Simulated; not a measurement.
# BaNi2P4: a trial structure relaxed, part 3 of 3

Aim: relax BaNi2P4 from this start, structure listed in a database for this formula (Immm, No. 71), and see where it ends.

DFT PBE, scalar-relativistic, plane waves, PAW.

**4. Changed: xc lda, accuracy medium**

input.yaml reads:

```yaml
crystal:
  lattice:
    - [-2.9142627492, 3.2249615091, 3.3282766876]
    - [2.9142627492, -3.2249615091, 3.3282766876]
    - [2.9142627492, 3.2249615091, -3.3282766876]
  atoms:
    - { symbol: Ba, position: [0.0, 0.0, 0.0] }
    - { symbol: Ni, position: [0.5, 0.2325934283, 0.7325934283] }
    - { symbol: Ni, position: [0.5, 0.7674065717, 0.2674065717] }
    - { symbol: P, position: [0.7508164039, 0.5, 0.2508164039] }
    - { symbol: P, position: [0.2491835961, 0.5, 0.7491835961] }
    - { symbol: P, position: [0.238535211, 0.738535211, 0.5] }
    - { symbol: P, position: [0.761464789, 0.261464789, 0.5] }
basis:
  ecutwfc: 420
kpoints:
  mp_grid: { grid: [10, 10, 10] }
hamiltonian:
  xc: lda
scf:
  occupations: { method: gaussian, width: 0.1 }
output:
  forces: true
  eigenvalues: true
  stress: true
accuracy: medium
```

Launch:

```
dft run input.yaml --threads 1 --pin off --max-ram 2560MiB --backend cpu --events-out ev --progress --plain --runs-dir out
```

The program printed, shortened:

```text
Warning: RAYON_NUM_THREADS=1 ignored (pool sized by the plan → 1); use --threads N
[...]
Pseudopotentials: kind: paw
Pseudopotential: Ba, paw, valence charge 10, recommended cutoff 420 eV (normal), Ba.paw
Pseudopotential: Ni, paw, valence charge 18, recommended cutoff 420 eV (normal), Ni.paw
Pseudopotential: P, paw, valence charge 5, recommended cutoff 420 eV (normal), P.paw
Functional definition: SPW92
[...]
Crystal: 7 atoms, lattice volume = 125.122 Å³
[...]
  atom   4  P     -0.00000000    -0.24224556     0.00000000
  atom   5  P      0.00000000     0.24224556    -0.00000000
  atom   6  P     -0.00000000    -0.00000000     0.29976602
  atom   7  P      0.00000000     0.00000000    -0.29976602
[...]
--- Stress (GPa, compression-positive) ---
       -7.218620      -0.000000       0.000000
       -0.000000      -6.206382       0.000000
        0.000000       0.000000      -6.436183
  P = ⅓ Tr σ = -6.6204 GPa (-66.204 kbar)
--- Band table (eV; the first three rows and the last of 171) ---
[...]
```

It took 68 s on 1 thread of Arm Neoverse V1, shared host; peak memory 0.79 GiB.

```tsv
run	ending	energy change	pressure (GPa)	gap (eV)	force (eV/Å)	cycles	time
step 3	converged	-	0.0	0.00	0.00	-	6.7 min
variant	converged	not comparable	-6.6	0.00	0.30	8	68 s
```

After a change of functional the difference of the totals has no physical meaning; the pressure goes from 0.0 to -6.6 GPa and the largest force goes from 0.00 to 0.30 eV/Å. The accuracy level changed too.

**5. Results**

What follows sums up all 3 parts. Changes of volume or cell count from the first structure of part 1.

Formation energies count from the elements, computed with the same settings in runs not shown here.

| quantity | value |
| --- | --- |
| cell (conventional) | a = 5.829 Å, b = 6.450 Å, c = 6.657 Å, α = 90.00°, β = 90.00°, γ = 90.00° |
| space group | Immm (No. 71) |
| volume | 17.87 Å³/atom |
| gap on the mesh | none (metal) |
| formation energy from the elements | -0.696 eV/atom |

**Reading.** The space group stayed Immm, and from the first guess the volume went from 17.62 to 17.87 Å³/atom. With -0.70 eV/atom it lies under the elements, which doesn't yet make it stable against other compounds of them. A spin-polarised run here lost its starting moments, which speaks against magnetism, though one start doesn't rule it out.
